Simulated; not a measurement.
**CH5GaGe: reading failed and doubtful runs**

3 inputs were typed for CH5GaGe. Each is run as it stands; the log then has to tell whether the result can be used.

Method: the settings change from run to run; program: unnamed code, Gaussian basis.

**1. The geometry**

An earlier PBE0-D4 in a triple-zeta def2 set relaxation fixed the geometry.

8 atoms, charge 0, spin multiplicity 1.

Atoms are counted from 1 here; the program's logs count them from 0.

Bond lengths: C1–Ga2 2.040 Å, C1–Ge3 1.949 Å, C1–H4 1.098 Å, C1–H5 1.098 Å, Ge3–H6 1.543 Å, Ge3–H7 1.542 Å, Ge3–H8 1.543 Å. Angles: Ga2–C1–Ge3 115.3°, Ga2–C1–H4 108.7°, Ga2–C1–H5 108.8°, Ge3–C1–H4 108.3°, Ge3–C1–H5 108.3°, H4–C1–H5 107.3°, C1–Ge3–H6 110.1°, C1–Ge3–H7 113.2°, C1–Ge3–H8 110.1°, H6–Ge3–H7 107.8°, H6–Ge3–H8 107.5°, H7–Ge3–H8 107.9°.

Coordinates:

```mol
CH5GaGe
  3D, bonds by distance, orders not assigned

  8  7  0  0  0  0  0  0  0  0999 V2000
   -0.3631    0.6208   -0.6799 C   0  0
   -1.0575    2.2908    0.2629 Ga  0  0
    0.4129   -0.7326    0.4889 Ge  0  0
   -1.1895    0.1612   -1.2371 H   0  0
    0.3976    0.9194   -1.4126 H   0  0
    1.6034   -0.1388    1.2708 H   0  0
    0.9202   -1.9747   -0.2712 H   0  0
   -0.6321   -1.2033    1.5225 H   0  0
  1  2  8  0
  1  3  8  0
  1  4  8  0
  1  5  8  0
  3  6  8  0
  3  7  8  0
  3  8  8  0
M  END
```

**2. Attempt 1**

in.yaml

```yaml
crystal:
  periodic: [false, false, false]
  atoms:
    - {symbol: C, position_ang: [-0.247757, 0.864547, -0.509507]}
    - {symbol: Ga, position_ang: [-0.900218, 1.893157, 0.336506]}
    - {symbol: Ge, position_ang: [0.466706, -0.651235, 0.499329]}
    - {symbol: H, position_ang: [-1.400235, 0.257975, -1.092836]}
    - {symbol: H, position_ang: [0.358278, 0.806829, -1.634269]}
    - {symbol: H, position_ang: [1.453606, 0.035171, 1.203220]}
    - {symbol: H, position_ang: [1.138929, -2.120557, -0.179240]}
    - {symbol: H, position_ang: [-0.659405, -1.073993, 1.447545]}
basis:
  gaussian: {orbitals: def2-TZVPD, nuclear_model: gaussian}
hamiltonian: {xc: {name: revPBE}}
accuracy: high
relax: {f_tol: 0.0001, max_steps: 2}
```

Command:

```bash
$ dft run in.yaml --threads 2 --pin off --events-out ev --progress --plain --max-ram 4352MiB
```

What it wrote:

```text
Functional definition: revPBE
  name "revPBE"
  cite "Zhang & Yang, Phys. Rev. Lett. 80, 890 (1998) doi:10.1103/PhysRevLett.80.890"
  cite "Perdew, Burke & Ernzerhof, Phys. Rev. Lett. 77, 3865 (1996) doi:10.1103/PhysRevLett.77.3865"
  parameter kappa = 1.245
  parameter beta = 0.06672455060314922
  exchange = pbe_x(kappa = kappa, mu = beta*pi^2/3)
  correlation = pbe_c(beta = beta)
3366 factors; integrals over basis functions are off by at most 3.0e-9 eV
mean field evaluation 1: about -109986.5746 eV, gradient 8.2e1 eV
mean field evaluation 2: about -109945.1979 eV, gradient 1.3e2 eV
mean field evaluation 4: about -109998.9637 eV, gradient 2.2e1 eV
mean field evaluation 8: about -109999.4880 eV, gradient 2.7e-1 eV
mean field evaluation 16: about -109999.4883 eV, gradient 3.4e-5 eV
mean field -109999.48829409 eV, -4042.4066344767 hartree, gradient 2.4e-8 eV, S^2 0.000000; 0 other end points of the search recorded, 0 dependent functions left out
the calculation of the forces begins
reference -109999.48830000 eV, -4042.4066346940 hartree; 37, 37 occupied and 153, 153 virtual orbitals, 3366 factors
relax step   1: F+E_penalty+E_count = -109999.48829409 eV  Δ(F+E_penalty+E_count) = +0.000e0 eV  max|allowed force component| = 1.822e1 eV/Å  Δτ_max = 0.0000 Å  (33 SCF iters, accepted)
these checks for a lower state are left out or cut short: starts, cluster_reference, orbital_swaps, neighbouring_geometries, increment
3372 factors; integrals over basis functions are off by at most 4.2e-9 eV
mean field evaluation 32: about -110003.9030 eV, gradient 5.1e-7 eV
mean field -110003.90304484 eV, -4042.5688735745 hartree, gradient 8.5e-9 eV, S^2 0.000000; 0 other end points of the search recorded, 0 dependent functions left out
the calculation of the forces begins
reference -110003.90305078 eV, -4042.5688737926 hartree; 37, 37 occupied and 153, 153 virtual orbitals, 3372 factors
relax step   2: F+E_penalty+E_count = -110003.90304484 eV  Δ(F+E_penalty+E_count) = -4.415e0 eV  max|allowed force component| = 7.794e0 eV/Å  Δτ_max = 0.1946 Å  (42 SCF iters, accepted)
Error: geometry relaxation did not converge after 2 steps: max|allowed force component| = 7.79e0 eV/Å (threshold 1.0e-4). Raise `relax.max_steps` over both its present limit and 2, loosen `relax.f_tol`, or start from a geometry closer to equilibrium. Where this run's directory can be resumed (`checkpoint.write`), a resume goes on for up to `relax.max_steps` more
```

Wall time 33 s (2 threads of AMD EPYC 7B13, shared host); peak memory 0.93 GiB.

What is wrong: The run did not converge. The relaxation is allowed too few steps for its threshold. The start was also shaken off the relaxed geometry, so there is far to go. Its coordinates are also moved off the relaxed structure. To mend it, raise relax.max_steps.

**3. Attempt 2**

in.yaml

```yaml
crystal:
  periodic: [false, false, false]
  atoms:
    - {symbol: C, position_ang: [-0.798749, 1.365753, -1.495814]}
    - {symbol: Ga, position_ang: [-2.326451, 5.039778, 0.578333]}
    - {symbol: Ge, position_ang: [0.908286, -1.611728, 1.075519]}
    - {symbol: H, position_ang: [-2.616844, 0.354587, -2.721571]}
    - {symbol: H, position_ang: [0.874766, 2.022715, -3.107715]}
    - {symbol: H, position_ang: [3.527522, -0.305377, 2.795759]}
    - {symbol: H, position_ang: [2.024427, -4.344375, -0.596733]}
    - {symbol: H, position_ang: [-1.390558, -2.647192, 3.349461]}
basis:
  gaussian: {orbitals: def2-SVP, point_charges: [{charge: 1.00, position_ang: [5.782, 0.005, 0.489]}]}
hamiltonian: {xc: {name: r2SCAN0}}
accuracy: high
scf: {lower_state_search: full}
```

The command is unchanged.

What it wrote (excerpt; [...] marks lines left out):

```text
Functional definition: r2SCAN0
  name "r2SCAN0"
  cite "Bursch, Neugebauer, Ehlert & Grimme, J. Chem. Phys. 156, 134105 (2022) doi:10.1063/5.0086040"
  cite "Furness, Kaplan, Ning, Perdew & Sun, J. Phys. Chem. Lett. 11, 8208 (2020) doi:10.1021/acs.jpclett.0c02405"
  cite "Furness, Kaplan, Ning, Perdew & Sun, J. Phys. Chem. Lett. 11, 9248 (2020) doi:10.1021/acs.jpclett.0c03077"
  parent r2scan
[...]
1767 factors; integrals over basis functions are off by at most 2.6e-8 eV
[...]
mean field -109970.24114643 eV, -4041.3318216245 hartree, gradient 7.2e-8 eV, S^2 0.000000; 8 other end points of the search recorded, 0 dependent functions left out
reference -109970.24114757 eV, -4041.3318216666 hartree; 37, 37 occupied and 66, 66 virtual orbitals, 1767 factors
Total energy: -109970.24114757 eV, -4041.3318216666 hartree
```

It took 26 s on 2 threads of AMD EPYC 7B13, shared host; peak memory 0.51 GiB.

Diagnosis: The run converged, but a converged run isn't a right one. The geometry is stretched to more than twice its size. The shortest distance is 2.41 Å (C1–H4), against 1.10 Å in the relaxed molecule. Its energy is no property of the relaxed molecule. To mend it, use the relaxed coordinates, and remove the point charge.

**4. Attempt 3**

in.yaml

```yaml
crystal:
  periodic: [false, false, false]
  atoms:
    - {symbol: C, position_ang: [-0.363068, 0.620797, -0.679915]}
    - {symbol: Ga, position_ang: [-1.057478, 2.290808, 0.262879]}
    - {symbol: Ge, position_ang: [0.412857, -0.732604, 0.488872]}
    - {symbol: H, position_ang: [-1.189475, 0.161176, -1.237078]}
    - {symbol: H, position_ang: [0.397621, 0.919416, -1.412598]}
    - {symbol: H, position_ang: [1.603419, -0.138808, 1.270799]}
    - {symbol: H, position_ang: [0.920194, -1.974716, -0.271242]}
    - {symbol: H, position_ang: [-0.632072, -1.203269, 1.522482]}
basis:
  gaussian: {orbitals: def2-TZVPP}
magnetization: {spin_polarized: true, initial_magnetization: 0}
hamiltonian: {xc: {name: RPBE}, dispersion: d4}
multiplicity: 3
```

The command is unchanged.

What it wrote:

```text
Error: YAML parse error: error: line 16 column 1: unknown field `multiplicity`, expected one of crystal, accuracy, basis, kpoints, hamiltonian, magnetization, projection, total_charge, correlation, batch, efield, external_charges, scf, relax, neb, saddle, md, ramp, phonons, dielectric, real_time, elastic, magnetic_configurations, gw, evaluate, workflow, output, checkpoint, execution
  --> <input>:16:1
   |
14 | magnetization: {spin_polarized: true, initial_magnetization: 0}
15 | hamiltonian: {xc: {name: RPBE}, dispersion: d4}
16 | multiplicity: 3
   | ^ unknown field `multiplicity`, expected one of crystal, accuracy, basis, kpoints, hamiltonian, magnetization, projection, total_charge, correlation, batch, efield, external_charges, scf, relax, neb, saddle, md, ramp, phonons, dielectric, real_time, elastic, magnetic_configurations, gw, evaluate, workflow, output, checkpoint, execution
```

Run time: 0.05 s. Hardware: 2 threads of AMD EPYC 7B13, shared host.

Diagnosis: Refused before any calculation. The input holds a key that doesn't belong there. Cure: remove the key, or spell it as the input reference has it.

**5. Summary**

| attempt | level | ended | cause | time |
| --- | --- | --- | --- | --- |
| 1 | revPBE/def2-TZVPD | not converged | the relaxation is allowed too few steps for its threshold | 33 s |
| 2 | r2SCAN0/def2-SVP | converged | the geometry is stretched to more than twice its size | 26 s |
| 3 | RPBE/def2-TZVPP | refused | the input holds a key that doesn't belong there | 0.05 s |

**Reading.** 1 not converged, 1 converged, 1 refused. A refusal costs next to no computing time. The dangerous case is the input that converges on a wrong geometry, charge, spin, basis or grid: often only a look at the input shows it.
